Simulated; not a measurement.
# YIr2Si2 (I4/mmm): the volume at zero pressure

Aim: the volume at which the pressure of YIr2Si2 (I4/mmm) vanishes.

The COD entry's cell or inner coordinates are ideal or old and differ from later refinements, so a difference from it is no clean test against experiment.

Computed with an electronic-structure code (DFT r²SCAN, scalar-relativistic, plane waves, PAW, unless a step's input says otherwise).

**The experiment to reproduce.**

“Superconductivity in the YIr2Si2 and LaIr2Si2 Polymorphs”, 2012, arxiv:1205.6667 reports, for a powder of YIr2Si2 at 300 K: lattice constant a 4.0483 ± 0.0002 Å.

The results are compared with them further down.

## 1. The starting structure

Symmetry: I4/mmm, No. 139, tetragonal system. The conventional cell has a = 4.050 Å, b = 4.050 Å, c = 9.905 Å, α = 90.00°, β = 90.00°, γ = 90.00°. Y (site symmetry 4/mmm) is surrounded by 8 Si at 3.12 Å and 8 Ir at 3.20 Å. Si (site symmetry 4mm) is surrounded by 4 Ir at 2.37 Å and 1 Si at 2.48 Å and 4 Y at 3.12 Å. Ir (site symmetry -4m2) has 4 Si at 2.37 Å as nearest neighbours.

Coordinates:

```xyz
5
Lattice="-2.0250 2.0250 4.9525 2.0250 -2.0250 4.9525 2.0250 2.0250 -4.9525" Properties=species:S:1:pos:R:3 pbc="T T T"
Y     0.0000    0.0000    0.0000
Si    0.0000    0.0000    3.7144
Si    0.0000    0.0000    6.1906
Ir    0.0000    2.0250    2.4762
Ir    2.0250    0.0000    2.4762
```

Starting moments: Ir 1.00 μB.

## 2. First run, at the start cell

File input.yaml:

```yaml
crystal:
  lattice:
    - [-2.025, 2.025, 4.9525]
    - [2.025, -2.025, 4.9525]
    - [2.025, 2.025, -4.9525]
  atoms:
    - { symbol: "Y", position: [0.0, 0.0, 0.0] }
    - { symbol: Si, position: [0.375, 0.375, 0.0] }
    - { symbol: Si, position: [0.625, 0.625, 0.0] }
    - { symbol: Ir, position: [0.75, 0.25, 0.5], spin: 1.0 }
    - { symbol: Ir, position: [0.25, 0.75, 0.5], spin: 1.0 }
basis:
  ecutwfc: 420
  ecutrho_ratio: 4
kpoints:
  mp_grid: { grid: [8, 8, 8] }
hamiltonian:
  xc: pbe
scf:
  occupations: { method: gaussian, width: 0.05 }
output:
  forces: true
  stress: true
  eigenvalues: true
  populations: true
magnetization:
  spin_polarized: true
relax:
  f_tol: 0.03
  max_steps: 60
  cell: { stress_tol: 0.3 }
```

Launch:

```
dft run input.yaml --threads 4 --pin off --max-ram 10240MiB --backend cpu --events-out ev --progress --plain --runs-dir out
```

Output:

```text
Warning: RAYON_NUM_THREADS=4 ignored (pool sized by the plan → 4); use --threads N
Engine: dft, aarch64-unknown-linux-gnu
Pseudopotentials: kind: paw
Pseudopotential: Y, paw, valence charge 11, recommended cutoff 420 eV (normal), Y.paw
Pseudopotential: Si, paw, valence charge 4, recommended cutoff 420 eV (normal), Si.paw
Pseudopotential: Ir, paw, valence charge 17, recommended cutoff 420 eV (normal), Ir.paw
Functional definition: PBE
  parameter kappa = 0.804
  parameter beta = 0.06672455060314922
  exchange = pbe_x(kappa = kappa, mu = beta*pi^2/3)
  correlation = pbe_c(beta = beta)
Crystal: 5 atoms, lattice volume = 81.233 Å³
Basis set: ecut = 420 eV, 1621 PW (Γ), exchange–correlation on 80×80×80 points (8 copies of the dense FFT grid, shifted against one another)
Bands: 33, of which v1, the nominal top of the filled ones, is band 27 counted from 1 (26 counted from 0)
Symmetry: 16 space group operations
Space group: I4/mmm (ITA 139), of the structure as read, at distance tolerance 4.3e-5 Å
Magnetic group: BNS 139.531 (UNI 1191), of the structure as read, at distance tolerance 4.3e-5 Å
k-points: 59 of 512
Non-local potential: Y, projectors of the file, l = 0: 3, l = 1: 2, l = 2: 2, l = 3: 1
Non-local potential: Si, projectors of the file, l = 0: 2, l = 1: 2, l = 2: 2
Non-local potential: Ir, projectors of the file, l = 0: 3, l = 1: 2, l = 2: 2, l = 3: 1
PAW form: soft (Blöchl's): semilocal exchange-correlation on the pseudo side does not see the compensation charge
PAW one-centre angular grid: Y, 590 points (default); XC on 64 Gauss nodes
PAW one-centre angular grid: Si, 110 points (default); XC on 64 Gauss nodes
PAW one-centre angular grid: Ir, 590 points (default); XC on 64 Gauss nodes
Initial density: superposition of atomic densities (chi_scale 0.1, normalization cell, long waves kept (reshape's long-wave potential 0.00 eV rms))
Starting moments: Σ|m| = 2 μB on 2 of 5 sites
Initial wavefunctions: pseudopotential atomic-orbital guess
Functional: x = pbe(κ = 0.804, μ = 0.2195149727645171), c = pbe(β = 0.06672455060314922)
SCF iter   1: F=—  HF=-28996.631691 eV  |F-HF|=—  |Δ(HF+E_count)|=         —  Δρ=4.93e-2 (↑4.93e-2 ↓2.52e-2)  dr2=5.20e0  dr2_m=2.53e-1  M=0.549 μB ∫|m|=0.791 μB  β_m=0.30  ethr=3.10e-3  ⟨swp⟩=5.9  Hψ=15363  notcnv=0
Mixer restart at iter 1: flushing history
preconditioner: auto → Kerker (q_TF=auto, 2.541 Å⁻¹)  [metal: Δε(μ)=0.005 eV  Ē_g=10.287 eV  σ=0.050 eV  W_gap=0.05  n_scr=32 (ndim 8)  ℏωp=24.4 eV  f_vac=0.000  D(μ)=2.47/eV (n_scr^D=14)]
spin=Collinear: Kerker preconditioning applied to the charge; magnetization (m = ρ↑ − ρ↓) channel mixes plain (no charge-response kernel on spin).
SCF iter   2: F=—  HF=-28995.550931 eV  |F-HF|=—  |Δ(HF+E_count)|=    1.08e0  Δρ=3.23e-2 (↑3.23e-2 ↓1.69e-2)  dr2=1.58e0  dr2_m=1.73e-1  M=0.402 μB ∫|m|=0.627 μB  β_m=0.51  ethr=3.10e-3  ⟨swp⟩=2.4  Hψ=6489  notcnv=0  defer=153
SCF iter   3: F=—  HF=-28995.874688 eV  |F-HF|=—  |Δ(HF+E_count)|=   3.24e-1  Δρ=1.12e-2 (↑6.73e-3 ↓1.12e-2)  dr2=1.28e-1  dr2_m=3.52e-2  M=0.173 μB ∫|m|=0.312 μB  β_m=0.75  ethr=2.98e-3  ⟨swp⟩=2.1  Hψ=5871  notcnv=0  defer=182
SCF iter   4: F=—  HF=-28996.257219 eV  |F-HF|=—  |Δ(HF+E_count)|=         —  Δρ=3.45e-3 (↑3.45e-3 ↓3.29e-3)  dr2=1.45e-2  dr2_m=6.09e-3  M=0.012 μB ∫|m|=0.050 μB  β_m=0.75  ethr=2.41e-4  ⟨swp⟩=2.3  Hψ=7265  notcnv=0  defer=203
Mixer restart at iter 4: flushing history
SCF iter   5: F=—  HF=-28996.252962 eV  |F-HF|=—  |Δ(HF+E_count)|=   4.26e-3  Δρ=1.35e-3 (↑1.15e-3 ↓1.35e-3)  dr2=4.50e-3  dr2_m=6.99e-4  M=0.005 μB ∫|m|=0.023 μB  β_m=0.88  ethr=2.73e-5  ⟨swp⟩=2.4  Hψ=6006  notcnv=0  defer=203
SCF iter   6: F=—  HF=-28996.251782 eV  |F-HF|=—  |Δ(HF+E_count)|=   1.18e-3  Δρ=3.57e-4 (↑3.57e-4 ↓2.43e-4)  dr2=3.03e-4  dr2_m=5.28e-6  M=0.001 μB ∫|m|=0.004 μB  β_m=0.83  ethr=8.49e-6  ⟨swp⟩=2.1  Hψ=5299  notcnv=0  defer=202
SCF iter   7: F=—  HF=-28996.251925 eV  |F-HF|=—  |Δ(HF+E_count)|=   1.43e-4  Δρ=9.60e-5 (↑7.73e-5 ↓9.60e-5)  dr2=2.21e-5  dr2_m=5.37e-7  M=0.000 μB ∫|m|=0.001 μB  β_m=0.91  ethr=5.71e-7  ⟨swp⟩=2.3  Hψ=6152  notcnv=0  defer=202
SCF iter   8: F=—  HF=-28996.251947 eV  |F-HF|=—  |Δ(HF+E_count)|=   2.15e-5  Δρ=1.68e-5 (↑1.68e-5 ↓1.56e-5)  dr2=6.39e-7  dr2_m=5.58e-9  M=0.000 μB ∫|m|=0.000 μB  β_m=0.96  ethr=4.16e-8  ⟨swp⟩=2.0  Hψ=5593  notcnv=0  defer=202
SCF iter   9: F=—  HF=-28996.251947 eV  |F-HF|=—  |Δ(HF+E_count)|=   2.83e-7  Δρ=4.32e-6 (↑4.32e-6 ↓4.14e-6)  dr2=1.21e-7  dr2_m=2.71e-10  M=0.000 μB ∫|m|=0.000 μB  β_m=0.98  ethr=1.21e-9  ⟨swp⟩=2.5  Hψ=5666  notcnv=0  defer=202
SCF iter  10: F=—  HF=-28996.251947 eV  |F-HF|=—  |Δ(HF+E_count)|=   1.77e-8  Δρ=8.76e-7 (↑8.02e-7 ↓8.76e-7)  dr2=3.43e-9  dr2_m=9.08e-11  M=-0.000 μB ∫|m|=0.000 μB  β_m=0.99  ethr=2.28e-10  ⟨swp⟩=2.0  Hψ=5377  notcnv=0  defer=202
SCF iter  11: F=-28996.251947 eV  HF=-28996.251947 eV  |F-HF|=1.13e-10  |Δ(HF+E_count)|=  3.02e-10  Δρ=2.55e-7 (↑2.55e-7 ↓2.37e-7)  dr2=2.87e-10  dr2_m=1.12e-12  M=-0.000 μB ∫|m|=0.000 μB  ethr=6.47e-12  ⟨swp⟩=6.5  Hψ=13015  notcnv=0
WARN: the starting moments were not kept: the SCF closed with an absolute magnetisation of 1.8e-6 μB, where they sum to 2 μB in size (2 sites). That is at most 0.1 of that sum. Measured as dr2_m measures the in/out step, that magnetisation stands 1.8e-13 eV from none, at or under the dr2_threshold of 1.0e-7 eV: it is no larger than a step whose dr2_m would equal this threshold. The system may hold no moment; this SCF shows only that its start led to no more than that. To try another start: raise the starting moments (crystal.atoms[].spin, magnetization.per_species, magnetization.initial_magnetization, or on a non-collinear deck that types none of these the spinor_matrix: blocks that start its atoms; where the total moment is fixed, keep their sum and leave initial_magnetization as it is; typed ones take the place of any that the run laid by itself, positive ones on a crystal's lanthanoids without a Hubbard term where scf.initial_density.shell_occupations: [] is typed) or, if the notice of its spin-set hold's release reads "site moments contracting" or "site moments show no strong build", lengthen the hold (scf.mixing.spin_hold: { on: { confirm: 4 } }). Each may lead to a state that holds a moment. A second SCF, from the converged charge density, with the starting moments and any scf.initial_density.shell_occupations laid on it anew, would have followed, and was not run: the deck does not ask for one (magnetization.retry_lost_moments is false, the default). To let it run, set magnetization.retry_lost_moments: true and run the deck again, where that key's refused combinations let it; where memory then withholds it, that run's warning says so.
SCF 1 converged in 11 iterations: F = -28996.251947 eV  dr2 = 2.87e-10
relax step   1: F+E_penalty+E_count = -28996.25194690 eV  Δ(F+E_penalty+E_count) = +0.000e0 eV  max|allowed force component| = 1.044e0 eV/Å  Δτ_max = 0.0000 Å  P = +5.893 GPa  Ω = 81.233 Å³  (11 SCF iters, dr2 threshold 1.00e-7 eV, accepted)
[... 17 lines left out ...]
relax step   2: F+E_penalty+E_count = -28996.31217339 eV  Δ(F+E_penalty+E_count) = -6.023e-2 eV  max|allowed force component| = 1.573e-2 eV/Å  Δτ_max = 0.0301 Å  P = -1.553 GPa  Ω = 83.909 Å³  energy of the carried Pulay correction = -7.293e-4 eV  (7 SCF iters, dr2 threshold 5.00e-7 eV, accepted)
[... 13 lines left out ...]
relax step   3: F+E_penalty+E_count = -28996.32015060 eV  Δ(F+E_penalty+E_count) = -7.977e-3 eV  max|allowed force component| = 5.622e-3 eV/Å  Δτ_max = 0.0041 Å  P = -0.179 GPa  Ω = 83.158 Å³  energy of the carried Pulay correction = -5.270e-4 eV  (6 SCF iters, dr2 threshold 5.00e-7 eV, accepted)
[... 12 lines left out ...]
relax step   4: F+E_penalty+E_count = -28996.32064774 eV  Δ(F+E_penalty+E_count) = -4.971e-4 eV  max|allowed force component| = 5.447e-3 eV/Å  Δτ_max = 0.0000 Å  P = -0.182 GPa  Ω = 83.158 Å³  stress off target by 2.66e-1 GPa  SCF on the basis re-selected at this cell (its energy is not comparable with the rows above)  (6 SCF iters)
basis re-selected at this cell: Δ(F+E_penalty+E_count) = -4.971e-4 eV, ΔP = -0.003 GPa vs the last step (what re-selecting the basis moved, of the pressure what is left beyond the Pulay correction that the steps carried, after the strain that the cell walked since its last selection, with what the two solves' SCF thresholds leave and, on support functions, any second-order correction that the steps lacked; it is no measure of the basis error at this ecutwfc). This SCF's stress stands 2.66e-1 GPa from its target on what of the cell is left free (relax.cell.stress_tol is 3.00e-1 GPa) and its largest allowed force component is 5.45e-3 eV/Å (relax.f_tol is 3.00e-2 eV/Å): within both
SCF converged after 6 iterations
Magnetization: 0.0000 μB (26.5000 up, 26.5000 down)
Absolute magnetization: 0.0000 μB (∫|ρ↑−ρ↓|, with the PAW one-centre terms)
Spin contamination: 0.0000 ħ² per cell (⟨S²⟩ above its minimum at these occupations)
Per-site moments (μB) at R_I (Å): [(2.678252036982086e-8, 1.2911474764663855), (4.429339412445859e-9, 0.994146561498711), (4.429339411240959e-9, 0.994146561498711), (2.357314055987324e-8, 0.994146561498711), (2.3573140553697755e-8, 0.994146561498711)]
Free energy (F): -28996.320648 eV
Harris-Foulkes:  -28996.320648 eV  (|F-HF|=2.07e-10)
Internal energy: -28996.317714 eV  (E = F + TS)
E sigma→0 (E₀):  -28996.319181 eV
Entropy (-TS):   -0.002934 eV (-0.587 meV/atom)
Fermi energy:    16.130943 eV
--- Per-component energies (eV) ---
  E_band       = -453.735942
  E_kinetic    = 1641.424200
  E_local      = -4396.422830  (includes V_loc(G=0)·N_el)
  E_nonlocal   = 244.079844
  E_hartree    = 1739.765926
  E_xc         = -824.965131
  E_vxc        = -899.927542  (∫ρ·V_xc dr)
  E_paw        = -22297.935388  (= ΣΔE_a)
  E_vpaw       = -522.422779  (= ΣTr[D̂ρ^β])
  E_aug_tail   = 0.000152  (compensation charges beyond the density's cutoff)
  E_ewald      = -5102.264487
  E_smearing   = -0.002934  (= −TS)
  E_closure    = -0.000000  (closes the sum)
  Σ components = -28996.320648   (vs F -28996.320648, Δ=0.00e0)
--- Forces (eV/Å), atoms counted from 1 ---
  atom   1  Y     -0.00000000     0.00000000     0.00000000
  atom   2  Si     0.00000000     0.00000000     0.00544724
  atom   3  Si     0.00000000     0.00000000    -0.00544724
  atom   4  Ir    -0.00000000    -0.00000000     0.00000000
  atom   5  Ir     0.00000000    -0.00000000     0.00000000
  max |Σ_I F_I| component: 1.69e-17 eV/Å
--- Stress (GPa, compression-positive) ---
       -0.265817       0.000000       0.000000
        0.000000      -0.265817      -0.000000
        0.000000       0.000000      -0.014253
  P = ⅓ Tr σ = -0.1820 GPa (-1.820 kbar)
--- Band table (eV; the first three rows and the last of 118) ---
  k-point 0 ↑: bands = ["-76.2326", "-76.2135", "-33.3131", "-33.3131", "-33.1061", "-33.1061", "-33.0420", "-32.9958", "-26.4603", "-6.4767", "-6.4675", "-6.4675", "4.3866", "7.6075", "9.0672", "10.7108", "10.8570", "10.8570", "12.6331", "13.3789", "13.3789", "13.7521", "14.0192", "15.0234", "15.0234", "15.0368", "15.5206", "16.7794", "18.3982", "18.3982", "18.7245", "19.6696", "20.1587"]
[... 3 lines left out ...]
--- Relaxed structure (3 steps of the walk, 3 accepted, 1 SCFs on fresh bases) ---
  F+E_penalty+E_count = -28996.32064774 eV   max|allowed force component| = 5.447e-3 eV/Å   (the final SCF, on the basis selected at the relaxed cell)
  cell:  # Å, volume = 83.1577 Å³
    - [-2.039836049388029, 2.039836049388029, 4.996341363049264]
    - [2.039836049388029, -2.039836049388029, 4.996341363049264]
    - [2.039836049388029, 2.039836049388029, -4.996341363049264]
  atoms:
    - { symbol: Y, position: [1.9264975503023588e-19, 1.9264975503023571e-19, -5.6678216110284855e-34] }
    - { symbol: Si, position: [0.37844588011645197, 0.37844588011645197, -3.257799564091494e-33] }
    - { symbol: Si, position: [0.621554119883548, 0.621554119883548, -3.7701441527114966e-33] }
    - { symbol: Ir, position: [0.7499999999999999, 0.25000000000000006, 0.49999999999999994] }
    - { symbol: Ir, position: [0.25000000000000006, 0.7499999999999999, 0.49999999999999994] }
--- Löwdin populations: 5 sites ---
  site symbol       q [e]    m [muB]
     0      Y     10.6718     0.0000
     1     Si      4.2042     0.0000
     2     Si      4.2042     0.0000
     3     Ir     16.6867     0.0000
     4     Ir     16.6867     0.0000
  spilling = 0.010309 (of n_electrons = 53.000000)
```

Run time: 29 s. Hardware: 4 threads of Arm Neoverse V1, shared host; peak memory 0.61 GiB.

Step by step:

| step | energy from step 1 (meV/atom) | largest force component (eV/Å) | pressure (GPa) | volume (Å³/atom) |
| --- | --- | --- | --- | --- |
| 1 | 0.0 | 1.044 | 5.89 | 16.247 |
| 2 | -12.0 | 0.016 | -1.55 | 16.782 |
| 3 | -13.6 | 0.006 | -0.18 | 16.632 |
| 4 | -13.7 | 0.005 | -0.18 | 16.632 |

Step 1 is the start. Step 4 repeats the geometry before it on a plane-wave basis chosen anew for the final cell, which shifts the energy by -0.1 meV/atom.

Result: volume 16.632 Å³/atom, pressure -0.18 GPa, a metal on this mesh, no moment left.

[end of part 1 of 3]
